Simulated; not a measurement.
**BiBrO: densities and their differences**

For BiBrO at its listed geometry, this session asks how the density differs from that of free atoms, which states sit where, where an added electron goes, how compression changes the bonding charge, where a hole goes and how the density follows a moved atom.

Method: DFT PBE, scalar-relativistic, plane waves, PAW.

## 1. The starting structure

It takes space group P4/nmm (No. 129, tetragonal). The conventional cell has a = 3.916 Å, b = 3.916 Å, c = 8.077 Å, α = 90.00°, β = 90.00°, γ = 90.00°. Bi (site symmetry 4mm) has 4 O at 2.32 Å and 4 Br at 3.18 Å in its first shell of neighbours. Br (site symmetry 4mm) is surrounded by 4 Bi at 3.18 Å. O (site symmetry -4m2) is surrounded by 4 Bi at 2.32 Å.

Structure file:

```
Bi Br O
1.0
     3.91600    0.00000    0.00000
     0.00000    3.91600    0.00000
     0.00000    0.00000    8.07700
Bi Br O
2 2 2
Cartesian
  0.0000 1.9580 1.2439
  1.9580 0.0000 6.8331
  0.0000 1.9580 5.2743
  1.9580 0.0000 2.8027
  0.0000 0.0000 0.0000
  1.9580 1.9580 0.0000
```

The structure comes from the Crystallography Open Database.

## 2. The base run

input.yaml reads:

```yaml
crystal:
  lattice:
    - [3.916, 0.0, 0.0]
    - [0.0, 3.916, 0.0]
    - [0.0, 0.0, 8.077]
  atoms:
    - { symbol: Bi, position: [0.0, 0.5, 0.154] }
    - { symbol: Bi, position: [0.5, 0.0, 0.846] }
    - { symbol: Br, position: [0.0, 0.5, 0.653] }
    - { symbol: Br, position: [0.5, 0.0, 0.347] }
    - { symbol: O, position: [0.0, 0.0, 0.0] }
    - { symbol: O, position: [0.5, 0.5, 0.0] }
basis:
  ecutwfc: 420
  fft_grid_basis: typed
kpoints:
  mp_grid: { grid: [6, 6, 4] }
hamiltonian:
  xc: pbe
  pseudopotentials: { kind: paw }
scf:
  occupations: { method: gaussian, width: 0.05 }
output:
  forces: true
  stress: true
  eigenvalues: true
  bader: true
  write_density: true
  volumetric_format: npy
  elf: true
```

Run with:

```bash
$ dft run input.yaml --threads 2 --pin off --max-ram 4096MiB --backend cpu --events-out ev --progress --plain --runs-dir out
```

The program printed, cut to the lines that bear on the results:

```text
Warning: RAYON_NUM_THREADS=2 ignored (pool sized by the plan → 2); use --threads N
[...]
Pseudopotentials: kind: paw
Pseudopotential: Bi, paw, valence charge 15, recommended cutoff 420 eV (normal), Bi.paw
Pseudopotential: Br, paw, valence charge 7, recommended cutoff 420 eV (normal), Br.paw
Pseudopotential: O, paw, valence charge 6, recommended cutoff 420 eV (normal), O.paw
Functional definition: PBE
[...]
Crystal: 6 atoms, lattice volume = 123.861 Å³
Basis set: ecut = 420 eV, 2419 PW (Γ), exchange–correlation on 54×54×108 points (8 copies of the dense FFT grid, shifted against one another)
Bands: 34, of which v1, the nominal top of the filled ones, is band 28 counted from 1 (27 counted from 0)
Symmetry: 16 space group operations
Space group: P4/nmm (ITA 129), of the structure as read, at distance tolerance 5.0e-5 Å
k-points: 30 of 144
[...]
SCF iter   1: F=—  HF=-31496.004748 eV  |F-HF|=—  |Δ(HF+E_count)|=         —  Δρ=1.41e-3  dr2=2.55e-3  ethr=1.77e-3  ⟨swp⟩=6.7  Hψ=4744  notcnv=0
[...]
SCF iter   6: F=-31496.004310 eV  HF=-31496.004310 eV  |F-HF|=1.99e-9  |Δ(HF+E_count)|=   2.02e-7  Δρ=2.56e-6  dr2=1.60e-8  ethr=1.79e-10  ⟨swp⟩=10.2  Hψ=5122  notcnv=0
[...]
SCF converged after 6 iterations
Free energy (F): -31496.004310 eV
[...]
E sigma→0 (E₀):  -31496.004310 eV
Fermi energy:    8.698481 eV
[...]
--- Forces (eV/Å), atoms counted from 1 ---
  atom   1  Bi     0.00000000     0.00000000     0.40950874
  atom   2  Bi    -0.00000000     0.00000000    -0.40950874
  atom   3  Br    -0.00000000     0.00000000     0.01352762
  atom   4  Br     0.00000000     0.00000000    -0.01352762
  atom   5  O      0.00000000     0.00000000    -0.00000000
  atom   6  O     -0.00000000     0.00000000     0.00000000
[...]
--- Stress (GPa, compression-positive) ---
        4.002299       0.000000      -0.000000
        0.000000       4.002299       0.000000
       -0.000000       0.000000       3.866504
  P = ⅓ Tr σ = 3.9570 GPa (39.570 kbar)
--- Band table (eV; the first three rows and the last of 30) ---
[...]
--- Bader charges: 6 sites ---
  site symbol  charge [e]  shift [e]
     0     Bi      1.7838     0.0014
     1     Bi      1.7838     0.0014
     2     Br     -0.5972     0.0000
     3     Br     -0.5972     0.0000
     4      O     -1.1866     0.0014
     5      O     -1.1866     0.0014
  estimated error of the sums over rays = 3.6e-4 e
```

Run time: 24 s. Hardware: 2 threads of Intel Xeon at 2.70GHz, shared host; peak memory 0.46 GiB.

## 3. The fields of the base run

Density in a lattice plane of the grid's cell (edges 3.92 and 8.08 Å, at 0.000 of the third edge), which holds Bi and Br and O.

Ten even steps from '0' (0.02 e/Å³) to '9' (8.07 e/Å³):
```
531001110013
000025652000
000037973000
000026762000
000001210000
000000000000
000000000000
000000000000
000000000000
000000000000
000000100000
000011111000
000010001000
000011011000
000001110000
000000000000
000000000000
000000000000
531000000013
962000000026
```
Columns run along the first of these edges and rows up along the second, over one cell in 12 and 20 even steps from the bottom left corner. Atoms in the plane (fractional): Bi at (0.50, 0.85), Br at (0.50, 0.35), O at (0.00, 0.00).

ELF in the same plane.

Values, 12 rows by 6 columns:
```
0.80 0.48 0.37 0.26 0.37 0.48
0.12 0.20 0.37 0.31 0.37 0.20
0.04 0.15 0.49 0.48 0.49 0.15
0.04 0.04 0.18 0.36 0.18 0.04
0.03 0.02 0.03 0.05 0.03 0.02
0.01 0.07 0.64 0.82 0.64 0.07
0.03 0.56 0.88 0.59 0.88 0.56
0.04 0.66 0.73 0.09 0.73 0.66
0.04 0.37 0.84 0.85 0.84 0.37
0.12 0.06 0.24 0.50 0.24 0.06
0.80 0.58 0.06 0.03 0.06 0.58
0.23 0.81 0.16 0.20 0.16 0.81
```
Columns run along the first of these edges and rows up along the second, over one cell in 6 and 12 even steps from the bottom left corner. Atoms in the plane (fractional): Bi at (0.50, 0.85), Br at (0.50, 0.35), O at (0.00, 0.00).

Both are smooth fields of the valence electrons: close to the nuclei they are not physical.

The highest ELF values outside the cores: 0.91 in the shell around Br, 0.9 Å from Br; 0.83 in the shell around O, 0.6 Å from O.

The reference for the deformation density is the superposition of neutral spherical atoms (taken from a run stopped after its first cycle, not shown).

Deformation density: the crystal less neutral atoms. These are valence pseudo-densities (PAW): inside the atomic spheres they are not the true ones.

Deformation density in a lattice plane of the grid's cell (edges 3.92 and 8.08 Å, at 0.000 of the third edge), which holds Bi and Br and O.

Ten even steps from '0' (-98.57 × 10⁻³ e/Å³) to '9' (193.40 × 10⁻³ e/Å³):
```
898410001489
664214641246
332134343123
221243034212
222234343222
332222222223
333222222233
333332223333
333333333333
333333333333
333334443333
333334443333
333333333333
333443234433
233444344433
223344444332
333333333333
654322222345
875321112357
378420002487
```
Columns run along the first of these edges and rows up along the second, over one cell in 12 and 20 even steps from the bottom left corner. Atoms in the plane (fractional): Bi at (0.50, 0.85), Br at (0.50, 0.35), O at (0.00, 0.00).

What does the deformation density say about the bonding?

Bi–O (2.32 Å): Δρ is −0.006 e/Å³ at the midpoint, so little bond charge builds up halfway. Bi–Br (3.18 Å): Δρ is +0.005 e/Å³ at the midpoint: little charge gathers at the midpoint. The rearranged charge, half the integral of |Δρ|, is about 0.25 e an atom. Bader charges: Bi +1.78, Br −0.60 and O −1.19 e.

## 4. Energy-resolved densities and projections

The windows are set from the levels of the base run, in eV from its Fermi level.

Changes to input.yaml since step 2:

```diff
@@ -22,9 +22,28 @@
   occupations: { method: gaussian, width: 0.05 }
+  n_extra_bands: 6
 output:
   forces: true
-  stress: true
+  stress: false
   eigenvalues: true
-  bader: true
-  write_density: true
+  bader: false
+  write_density: false
   volumetric_format: npy
-  elf: true
+  band_densities:
+    - { e_range: [-1.71, -1.1] }
+    - { e_range: [1.1, 1.71] }
+    - { e_range: [-6.2, -4.49] }
+    - { e_range: [-4.49, -2.8] }
+    - { e_range: [-6.21, -1.08] }
+    - { e_range: [-11.19, -8.31] }
+    - { e_range: [-14.95, -14.06] }
+  dos:
+    e_range: [-30, 8]
+    de: 0.02
+    method: { smearing: { sigma: 0.03, scheme: gaussian } }
+    projected: { site_lists: { Bi: [Bi], Br: [Br], O: [O] } }
+checkpoint:
+  read: start.run
+  write: ck
+  compress: false
+  write_wavefunctions: false
+  write_every: 100000
```

Run with:

```bash
$ dft run input.yaml --threads 2 --pin off --max-ram 4096MiB --backend cpu --events-out ev --progress --plain --runs-dir out
```

The program printed:

```text
Warning: RAYON_NUM_THREADS=2 ignored (pool sized by the plan → 2); use --threads N
scf.n_extra_bands = 6 over 28 filled bands (N_el = 56.0): the run solves 34 bands
Engine: dft, x86_64-unknown-linux-gnu
Pseudopotentials: kind: paw
Pseudopotential: Bi, paw, valence charge 15, recommended cutoff 420 eV (normal), Bi.paw
Pseudopotential: Br, paw, valence charge 7, recommended cutoff 420 eV (normal), Br.paw
Pseudopotential: O, paw, valence charge 6, recommended cutoff 420 eV (normal), O.paw
Functional definition: PBE
  parameter kappa = 0.804
  parameter beta = 0.06672455060314922
  exchange = pbe_x(kappa = kappa, mu = beta*pi^2/3)
  correlation = pbe_c(beta = beta)
Crystal: 6 atoms, lattice volume = 123.861 Å³
Basis set: ecut = 420 eV, 2419 PW (Γ), exchange–correlation on 54×54×108 points (8 copies of the dense FFT grid, shifted against one another)
Bands: 34, of which v1, the nominal top of the filled ones, is band 28 counted from 1 (27 counted from 0)
Symmetry: 16 space group operations
Space group: P4/nmm (ITA 129), of the structure as read, at distance tolerance 5.0e-5 Å
k-points: 30 of 144
Non-local potential: Bi, projectors of the file, l = 0: 2, l = 1: 2, l = 2: 2, l = 3: 2
Non-local potential: Br, projectors of the file, l = 0: 2, l = 1: 2, l = 2: 2
Non-local potential: O, projectors of the file, l = 0: 2, l = 1: 2, l = 2: 1
PAW form: soft (Blöchl's): semilocal exchange-correlation on the pseudo side does not see the compensation charge
PAW one-centre angular grid: Bi, 590 points (default); XC on 64 Gauss nodes
PAW one-centre angular grid: Br, 110 points (default); XC on 64 Gauss nodes
PAW one-centre angular grid: O, 110 points (default); XC on 64 Gauss nodes
Initial density: read from a saved state, or passed on in memory by an earlier SCF of this step, an earlier step, the calling program or the single point that the run made first
Stability of the state it starts from, as read at its close in the unpolarized treatment: not read negative (Ritz values of 1 − χ₀K, real part plus size of imaginary part, from 1.0 to 2.3, by its mixing steps under the symmetry group of the SCF that read it)
Initial wavefunctions: pseudopotential atomic-orbital guess
Functional: x = pbe(κ = 0.804, μ = 0.2195149727645171), c = pbe(β = 0.06672455060314922)
iter 1 solved again at ethr=4.49e-7 eV; its pass at ethr=3.10e-3 eV (dr2=2.51e-4 eV) is discarded
SCF iter   1: F=—  HF=-31496.004308 eV  |F-HF|=—  |Δ(HF+E_count)|=         —  Δρ=2.80e-6  dr2=1.87e-8  ethr=4.49e-7  ⟨swp⟩=4.1  Hψ=7769  notcnv=0
eigensolver tolerance schedule: the retry pair's looser diagonalisation over-reported the residual by 13416.51 of it (diagonalisation noise at an unbounded share of the residual, at the tolerance the schedule requests for it); recorded, not acted on — ethr = c·dr2/N_el stays at c = 1.0e-1
preconditioner: auto → Resta (q_TF=auto, 2.390 Å⁻¹)  ε∞=3.3  [insulator: Δε(μ)=2.226 eV  Ē_g=16.485 eV  σ=0.050 eV  W_gap=1.00  n_scr=30 (ndim 8)  ℏωp=25.0 eV  f_vac=0.003  D(μ)=0.00/eV (n_scr^D=0)  ε∞_Penn≈3.3]
SCF iter   2: F=—  HF=-31496.004310 eV  |F-HF|=—  |Δ(HF+E_count)|=   2.58e-6  Δρ=1.53e-6  dr2=3.68e-9  ethr=3.34e-11  ⟨swp⟩=9.2  Hψ=5697  notcnv=0
SCF iter   3: F=-31496.004310 eV  HF=-31496.004310 eV  |F-HF|=6.51e-10  |Δ(HF+E_count)|=   2.49e-9  Δρ=6.58e-7  dr2=7.48e-10  ethr=6.58e-12  ⟨swp⟩=1.7  Hψ=3004  notcnv=0
SCF 1 converged in 3 iterations: F = -31496.004310 eV  dr2 = 7.48e-10
NSCF: frozen V_eff on 1 k-points
SCF converged after 3 iterations
Free energy (F): -31496.004310 eV
Harris-Foulkes:  -31496.004310 eV  (|F-HF|=6.51e-10)
Internal energy: -31496.004310 eV  (E = F + TS)
E sigma→0 (E₀):  -31496.004310 eV
Fermi energy:    8.698474 eV
--- Per-component energies (eV) ---
  E_band       = -223.178936
  E_kinetic    = 1220.651687
  E_local      = -5442.229602  (includes V_loc(G=0)·N_el)
  E_nonlocal   = 1365.853686
  E_hartree    = 1993.847963
  E_xc         = -982.151211
  E_vxc        = -687.459979  (∫ρ·V_xc dr)
  E_paw        = -26135.550882  (= ΣΔE_a)
  E_vpaw       = -667.695170  (= ΣTr[D̂ρ^β])
  E_aug_tail   = 0.004049  (compensation charges beyond the density's cutoff)
  E_ewald      = -3516.430001
  E_smearing   = -0.000000  (= −TS)
  E_closure    = 0.000000  (closes the sum)
  Σ components = -31496.004310   (vs F -31496.004310, Δ=0.00e0)
--- Forces (eV/Å), atoms counted from 1 ---
  atom   1  Bi     0.00000000     0.00000000     0.40946469
  atom   2  Bi    -0.00000000     0.00000000    -0.40946469
  atom   3  Br    -0.00000000     0.00000000     0.01353868
  atom   4  Br     0.00000000     0.00000000    -0.01353868
  atom   5  O      0.00000000     0.00000000    -0.00000000
  atom   6  O     -0.00000000     0.00000000     0.00000000
  max |Σ_I F_I| component: 5.72e-17 eV/Å
--- Band table (eV; the first three rows and the last of 30) ---
  k-point 0: bands = ["-14.6349", "-14.4371", "-14.4371", "-14.4283", "-14.4245", "-14.3953", "-14.3754", "-14.3662", "-14.3662", "-14.3468", "-11.0696", "-8.5715", "-6.0560", "-5.8354", "-1.9273", "0.3539", "2.8632", "2.8632", "5.6514", "5.8035", "5.8035", "5.9004", "6.4944", "6.5541", "6.5541", "6.8246", "6.8246", "6.9305", "10.0053", "10.9294", "12.5988", "12.5988", "14.2604", "14.2604"]
  k-point 1: bands = ["-14.6349", "-14.4371", "-14.4371", "-14.4283", "-14.4245", "-14.3953", "-14.3754", "-14.3662", "-14.3662", "-14.3468", "-11.0690", "-8.5715", "-6.1548", "-5.7251", "-1.9336", "0.3302", "2.8681", "2.8681", "5.6511", "5.7717", "5.7750", "5.7750", "6.4255", "6.4255", "6.5844", "7.0037", "7.0037", "7.1903", "9.8811", "10.5825", "12.5129", "12.5129", "14.2999", "14.2999"]
  k-point 2: bands = ["-14.6349", "-14.4371", "-14.4371", "-14.4283", "-14.4245", "-14.3953", "-14.3754", "-14.3663", "-14.3663", "-14.3468", "-11.0684", "-8.5715", "-6.2177", "-5.6505", "-1.9400", "0.3068", "2.8732", "2.8732", "5.6509", "5.6754", "5.7452", "5.7452", "6.3574", "6.3574", "6.6782", "7.1246", "7.1246", "7.4414", "9.8105", "10.1785", "12.4304", "12.4304", "14.3356", "14.3356"]
  k-point 29: bands = ["-14.6220", "-14.6220", "-14.4102", "-14.4102", "-14.3685", "-14.3685", "-14.3637", "-14.3637", "-14.3533", "-14.3533", "-9.3675", "-9.3675", "-5.3900", "-5.3900", "-2.4590", "-2.4590", "2.9864", "2.9864", "4.4545", "4.4545", "5.2887", "5.2887", "5.6992", "5.6992", "6.4757", "6.4757", "6.5901", "6.5901", "11.6550", "11.6550", "12.9826", "12.9826", "13.3561", "13.3561"]
--- Band densities, each state counted as filled ---
  window                                       electrons  max residual (eV)  cut levels
  e_range: [-1.71, -1.1]                        4.069444             1.5e-6           0
  e_range: [1.1, 1.71]                          0.069444             1.0e-4           0
  e_range: [-6.2, -4.49]                        4.722222             2.3e-6           0
  e_range: [-4.49, -2.8]                        7.291667             2.2e-6           0
  e_range: [-6.21, -1.08]                      24.000000             2.3e-6           0
  e_range: [-11.19, -8.31]                      4.000000             2.0e-6           0
  e_range: [-14.95, -14.06]                     4.000000             2.2e-6           0
```

Run time: 5.1 s. Hardware: 2 threads of Intel Xeon at 2.70GHz, shared host; peak memory 0.46 GiB.

```tsv
window (eV from the valence-band maximum)	what it holds	states a cell (as electrons)	main Löwdin character
−13.8 to −13.0 eV	a separate group of bands (semicore or deep states)	4.00	Br 4s (90 %)
−10.1 to −7.2 eV	a separate group of bands	4.00	Bi 6s (75 %) and O 2p (15 %)
−5.1 to 0.0 eV	the whole upper valence band	24.00	Br 4p (45 %), O 2p (40 %) and Bi 6p (10 %)
−5.1 to −3.4 eV	the lower third of the upper valence band	4.72	O 2p (55 %), Bi 6p (25 %) and Br 4p (15 %)
−3.4 to −1.7 eV	the middle third of the upper valence band	7.29	O 2p (50 %), Br 4p (30 %) and Bi 6p (20 %)
−0.6 to 0.0 eV	the top of the valence band	4.07	Br 4p (75 %) and O 2p (15 %)
+2.2 to +2.8 eV	the bottom of the conduction band	0.07	Bi 6p (80 %) and O 2s (10 %)
```

Density of the top of the valence band, scaled to one electron a cell, in a lattice plane of the grid's cell (edges 3.92 and 8.08 Å, at 0.000 of the third edge), which holds Bi and Br and O.

Values in 10⁻³ per Å³, 12 rows by 6 columns:
```
 20.20   3.34   4.22   3.31   4.22   3.34
  1.01   1.18   7.20  -4.43   7.20   1.18
  0.97   0.93   7.30   9.67   7.30   0.93
  1.70   0.84   0.93   2.25   0.93   0.84
  1   0.52   0.61   1.27   0.61   0.52
  0.24   1.20   7.37  14.42   7.37   1.20
  1   7.42  43.06  55.99  43.06   7.42
  1.70  12.35  55.29 -20.35  55.29  12.35
  0.97   6.33  29.73  46.05  29.73   6.33
  1.01   1.75   5.20   8.18   5.20   1.75
 20.20   5.63   1.17   1.15   1.17   5.63
 95.15  18.71   1.41   1.86   1.41  18.71
```
Columns run along the first of these edges and rows up along the second, over one cell in 6 and 12 even steps from the bottom left corner. Atoms in the plane (fractional): Bi at (0.50, 0.85), Br at (0.50, 0.35), O at (0.00, 0.00).

Projected on a minimal set of atomic orbitals (Löwdin), they are Br 4p (75 %) and O 2p (15 %). In space (atomic cells sized by Bader volumes) the density divides as Br about 75 %, O about 15 % and Bi about 10 %. It nearly vanishes midway along Bi–O contacts. 

## 5. Adding 0.1 electron a cell

A uniform background keeps the cell neutral, and the atoms stay fixed.

Changes to input.yaml since step 2:

```diff
@@ -12,2 +12,3 @@
     - { symbol: O, position: [0.5, 0.5, 0.0] }
+total_charge: -0.1
 basis:
@@ -29,2 +30 @@
   volumetric_format: npy
-  elf: true
```

Run with:

```bash
$ dft run input.yaml --threads 2 --pin off --max-ram 4096MiB --backend cpu --events-out ev --progress --plain --runs-dir out
```

The program printed, cut to the lines that bear on the results:

```text
Warning: RAYON_NUM_THREADS=2 ignored (pool sized by the plan → 2); use --threads N
[...]
Pseudopotentials: kind: paw
Pseudopotential: Bi, paw, valence charge 15, recommended cutoff 420 eV (normal), Bi.paw
Pseudopotential: Br, paw, valence charge 7, recommended cutoff 420 eV (normal), Br.paw
Pseudopotential: O, paw, valence charge 6, recommended cutoff 420 eV (normal), O.paw
Functional definition: PBE
[...]
Crystal: 6 atoms, lattice volume = 123.861 Å³
Basis set: ecut = 420 eV, 2419 PW (Γ), exchange–correlation on 54×54×108 points (8 copies of the dense FFT grid, shifted against one another)
Bands: 35, of which v1, the nominal top of the filled ones, is band 28 counted from 1 (27 counted from 0)
Symmetry: 16 space group operations
Space group: P4/nmm (ITA 129), of the structure as read, at distance tolerance 5.0e-5 Å
k-points: 30 of 144
[...]
Entropy (-TS):   -0.001317 eV (-0.220 meV/atom)
Fermi energy:    10.587999 eV
[...]
--- Forces (eV/Å), atoms counted from 1 ---
  atom   1  Bi     0.00000000     0.00000000     0.32385580
  atom   2  Bi    -0.00000000     0.00000000    -0.32385580
  atom   3  Br    -0.00000000     0.00000000     0.00959847
  atom   4  Br     0.00000000     0.00000000    -0.00959847
  atom   5  O      0.00000000     0.00000000    -0.00000000
  atom   6  O     -0.00000000     0.00000000     0.00000000
[...]
--- Stress (GPa, compression-positive) ---
        4.611388       0.000000      -0.000000
        0.000000       4.611388      -0.000000
       -0.000000      -0.000000       3.784320
  P = ⅓ Tr σ = 4.3357 GPa (43.357 kbar)
--- Band table (eV; the first three rows and the last of 30) ---
[...]
--- Bader charges: 6 sites ---
  site symbol  charge [e]  shift [e]
     0     Bi      1.7484     0.0014
     1     Bi      1.7484     0.0014
     2     Br     -0.6094     0.0000
     3     Br     -0.6094     0.0000
     4      O     -1.1890     0.0014
     5      O     -1.1889     0.0014
  estimated error of the sums over rays = 3.8e-4 e
```

Wall time 28 s (2 threads of Intel Xeon at 2.70GHz, shared host); peak memory 0.46 GiB.

Change of density for each electron added.

Density after less before, for each carrier, in a lattice plane of the grid's cell (edges 3.92 and 8.08 Å, at 0.000 of the third edge), which holds Bi and Br and O.

Ten even steps from ' ' (-20.30 × 10⁻³ per Å³) to '@' (72.69 × 10⁻³ per Å³):
```
--::..--**%%##%%**--..::
--::::----      ----::::
::::::::::::::::::::::::
::::::--::--++--::--::::
::::--==++++==++++==--::
::::--==++##%%##++==--::
::::----==++++++==----::
::::::::----------::::::
::::::::::::::::::::::::
::::::::::::::::::::::::
::::::::----------::::::
::::::--------------::::
::::::::--::..::--::::::
::::::::--======--::::::
::::::::::======::::::::
::::::::::::::::::::::::
::::::::::::::::::::::::
--::::::----------::::::
----::::==++++++==::::--
##==..--++%%@@%%++--..==
```
Columns run along the first of these edges and rows up along the second, over one cell in 12 and 20 even steps from the bottom left corner. Atoms in the plane (fractional): Bi at (0.50, 0.85), Br at (0.50, 0.35), O at (0.00, 0.00).

Where does the doped charge go?

- In space (atomic cells sized by Bader volumes, not orbital character) the change of density that the added electron brings, screening included, divides as Bi about 50 %, Br about 40 % and O about 10 %; this need not match the band edge's orbital character.
- Outside the cores it is densest at the edge of the Bi core regions.
- There is almost no counter-flow of charge.

(Continued in part 2 of 2.)
